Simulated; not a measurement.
# CH₂F₄Ge: trial inputs and their diagnosis

Aim: try 3 inputs for CH₂F₄Ge as typed, read how each ends, and find what has to change.

Computed with an electronic-structure code, Gaussian basis. Level: the settings change from run to run.

## Step 1: The relaxed structure

An earlier PBE0-D4 in a triple-zeta def2 set relaxation fixed the geometry.

SMILES `[F][GeH2][C](F)(F)F`, 8 atoms, charge 0, spin multiplicity 1.

Atoms are counted from 1 here; the program's logs count them from 0.

Bond lengths: F1–Ge2 1.733 Å, Ge2–C3 2.007 Å, Ge2–H7 1.529 Å, Ge2–H8 1.529 Å, C3–F4 1.338 Å, C3–F5 1.346 Å, C3–F6 1.338 Å. Angles: F1–Ge2–C3 105.0°, F1–Ge2–H7 107.7°, F1–Ge2–H8 107.7°, C3–Ge2–H7 110.0°, C3–Ge2–H8 110.0°, H7–Ge2–H8 115.7°, Ge2–C3–F4 112.3°, Ge2–C3–F5 109.9°, Ge2–C3–F6 112.3°, F4–C3–F5 107.3°, F4–C3–F6 107.5°, F5–C3–F6 107.3°.

## Step 2: Attempt 1

in.yaml

```yaml
crystal:
  periodic: [false, false, false]
  atoms:
    - {symbol: F, position_ang: [-1.251219, -1.751951, 0.323457]}
    - {symbol: Ge, position_ang: [0.279231, -0.961997, 0.133978]}
    - {symbol: C, position_ang: [-0.166258, 0.973354, -0.155734]}
    - {symbol: F, position_ang: [-0.911982, 1.164369, -1.249839]}
    - {symbol: F, position_ang: [0.965693, 1.684652, -0.313528]}
    - {symbol: F, position_ang: [-0.827687, 1.502571, 0.879655]}
    - {symbol: H, position_ang: [0.948946, -1.537555, -1.114532]}
    - {symbol: H, position_ang: [1.055274, -1.130543, 1.440844]}
basis:
  gaussian: {orbitals: 6-31G}
magnetization: {spin_polarized: true, initial_magnetization: 4}
hamiltonian: {xc: {name: PBE0-DH}}
output: {forces: true}
```

On the command line:

```sh
dft run in.yaml --threads 4 --pin off --events-out ev --progress --plain --max-ram 10444MiB
```

Standard output (excerpt; [...] marks lines left out):

```text
Functional definition: PBE0-DH
  name "PBE0-DH"
  cite "Brémond & Adamo, J. Chem. Phys. 135, 024106 (2011) doi:10.1063/1.3604569"
  cite "Perdew, Burke & Ernzerhof, Phys. Rev. Lett. 77, 3865 (1996) doi:10.1103/PhysRevLett.77.3865"
[...]
746 factors; integrals over basis functions are off by at most 4.1e-4 eV
[...]
mean field -68400.23104984 eV, -2513.6621277399 hartree, gradient 7.1e-6 eV, S^2 6.018924; 6 other end points of the search recorded, 0 dependent functions left out
14 core orbitals not correlated: weight in the atoms' cores, before any rotation towards them, 1.000 or more for the frozen orbitals, at most 0.000 for the correlated occupied ones
reference -68400.23107398 eV, -2513.6621286271 hartree; 26, 22 occupied and 38, 42 virtual orbitals, 746 factors
second order -28.05467501 eV of doubles, -0.00000000 eV of singles
[...]
Total energy: -68403.73790836 eV, -2513.7910024134 hartree
Atom 0 at    -1.251219    -1.751951     0.323457 Å, force    -4.301365    -2.420841     0.564337 eV/Å
Atom 1 at     0.279231    -0.961997     0.133978 Å, force     1.981253    -1.109841     0.093225 eV/Å
Atom 2 at    -0.166258     0.973354    -0.155734 Å, force    -2.275235     8.021122    -1.185163 eV/Å
Atom 3 at    -0.911982     1.164369    -1.249839 Å, force    -0.728239    -0.593187    -1.622189 eV/Å
Atom 4 at     0.965693     1.684652    -0.313528 Å, force     1.431796     0.255236    -0.095911 eV/Å
Atom 5 at    -0.827687     1.502571     0.879655 Å, force    -0.594172    -0.049354     1.779028 eV/Å
Atom 6 at     0.948946    -1.537555    -1.114532 Å, force     2.118976    -2.526563    -2.747428 eV/Å
Atom 7 at     1.055274    -1.130543     1.440844 Å, force     2.366987    -1.576572     3.214101 eV/Å
Dipole moment:     0.405129     0.072228    -0.028281 e Å
```

It took 9 s on 4 threads of Arm Neoverse V1, shared host.

**Diagnosis.** It ended without an error, which proves nothing about the input. The spin is set far too high for this molecule. It asks for 4 unpaired electrons; the ground state has 0. Its energy belongs to an excited spin state, not the ground state. Fix: set initial_magnetization back to that of the ground state.

## Step 3: Attempt 2

in.yaml

```yaml
crystal:
  periodic: [false, false, false]
  atoms:
    - {symbol: F, position_ang: [-1.251219, -1.751951, 0.323457]}
    - {symbol: Ge, position_ang: [0.279231, -0.961997, 0.133978]}
    - {symbol: C, position_ang: [-0.166258, 0.973354, -0.155734]}
    - {symbol: F, position_ang: [-0.911982, 1.164369, -1.249839]}
    - {symbol: F, position_ang: [0.965693, 1.684652, -0.313528]}
    - {symbol: F, position_ang: [-0.827687, 1.502571, 0.879655]}
    - {symbol: H, position_ang: [0.948946, -1.537555, -1.114532]}
    - {symbol: H, position_ang: [1.055274, -1.130543, 1.440844]}
basis:
  gaussian: {orbitals: LANL2DZ}
hamiltonian: {xc: {name: SPW92}}
```

The command is unchanged.

Standard output:

```text
Error: <dir> can't be read: No such file or directory (os error 2)
```

Wall time 0.05 s (4 threads of Arm Neoverse V1, shared host).

**Diagnosis.** Nothing was computed: the input was turned down at the start. It says: «<dir> can't be read: No such file or directory (os error 2)» The basis set isn't in the library under that name. What to do: choose a basis that the program's library holds for every element.

## Step 4: Attempt 3

in.yaml

```yaml
crystal:
  periodic: [false, false, false]
  atoms:
    - {symbol: F, position_ang: [-0.875853, -1.051170, 0.194074]}
    - {symbol: Ge, position_ang: [0.167539, -0.673398, 0.080387]}
    - {symbol: C, position_ang: [-0.116381, 0.681348, -0.093440]}
    - {symbol: F, position_ang: [-0.547189, 0.698621, -0.749903]}
    - {symbol: F, position_ang: [0.579416, 1.179257, -0.188117]}
    - {symbol: F, position_ang: [-0.579381, 1.051800, 0.615758]}
    - {symbol: H, position_ang: [0.569368, -0.922533, -0.668719]}
    - {symbol: H, position_ang: [0.633164, -0.678326, 0.864507]}
basis:
  gaussian: {orbitals: cc-pVTZ}
magnetization: {spin_polarized: true, initial_magnetization: 0}
hamiltonian: {xc: {name: r2SCAN50}}
output: {forces: true}
```

Launched as before.

Standard output (excerpt; [...] marks lines left out):

```text
Functional definition: r2SCAN50
  name "r2SCAN50"
  cite "Bursch, Neugebauer, Ehlert & Grimme, J. Chem. Phys. 156, 134105 (2022) doi:10.1063/5.0086040"
  cite "Furness, Kaplan, Ning, Perdew & Sun, J. Phys. Chem. Lett. 11, 8208 (2020) doi:10.1021/acs.jpclett.0c02405"
  cite "Furness, Kaplan, Ning, Perdew & Sun, J. Phys. Chem. Lett. 11, 9248 (2020) doi:10.1021/acs.jpclett.0c03077"
  parent r2scan
[...]
1461 factors; their error is unknown
[...]
mean field -68332.53390832 eV, -2511.1743036759 hartree, gradient 3.8e-5 eV, S^2 0.000000; 0 other end points of the search recorded, 0 dependent functions left out
[...]
reference -68332.53391569 eV, -2511.1743039466 hartree; 38, 38 occupied and 183, 183 virtual orbitals, 1461 factors
Total energy: -68332.53391569 eV, -2511.1743039466 hartree
Atom 0 at    -0.875853    -1.051170     0.194074 Å, force  -129.278830   -48.912109    13.977673 eV/Å
Atom 1 at     0.167539    -0.673398     0.080387 Å, force    82.703841    12.581413     0.849139 eV/Å
Atom 2 at    -0.116381     0.681348    -0.093440 Å, force    40.857935   -54.870483    97.212979 eV/Å
Atom 3 at    -0.547189     0.698621    -0.749903 Å, force  -121.339740    -2.637828  -177.170381 eV/Å
Atom 4 at     0.579416     1.179257    -0.188117 Å, force   124.838933    78.445544   -13.537171 eV/Å
Atom 5 at    -0.579381     1.051800     0.615758 Å, force   -54.140674    33.471976    83.398256 eV/Å
Atom 6 at     0.569368    -0.922533    -0.668719 Å, force    28.041290   -16.838453   -51.212201 eV/Å
Atom 7 at     0.633164    -0.678326     0.864507 Å, force    28.317244    -1.240059    46.481706 eV/Å
Dipole moment:    -0.144316     0.052204    -0.153048 e Å
```

Run time: 13 s. Hardware: 4 threads of Arm Neoverse V1, shared host; peak memory 0.99 GiB.

What is wrong: It ended without an error, which proves nothing about the input. The geometry is squeezed well below its size. The shortest distance is 0.79 Å (C3–F4), against 1.34 Å in the relaxed molecule. Its energy is no property of the relaxed molecule. Fix: use the relaxed coordinates.

## Step 5: How the tries ended

```
attempt             level      ended                                               cause    time
      1     PBE0-DH/6-31G  converged      the spin is set far too high for this molecule     9 s
      2     SPW92/LANL2DZ    refused  the basis set isn't in the library under that name  0.05 s
      3  r2SCAN50/cc-pVTZ  converged        the geometry is squeezed well below its size    13 s
```

2 converged, 1 refused. A refusal costs next to no computing time. The dangerous case is the input that converges on a wrong geometry, charge, spin, basis or grid: often only a look at the input shows it.
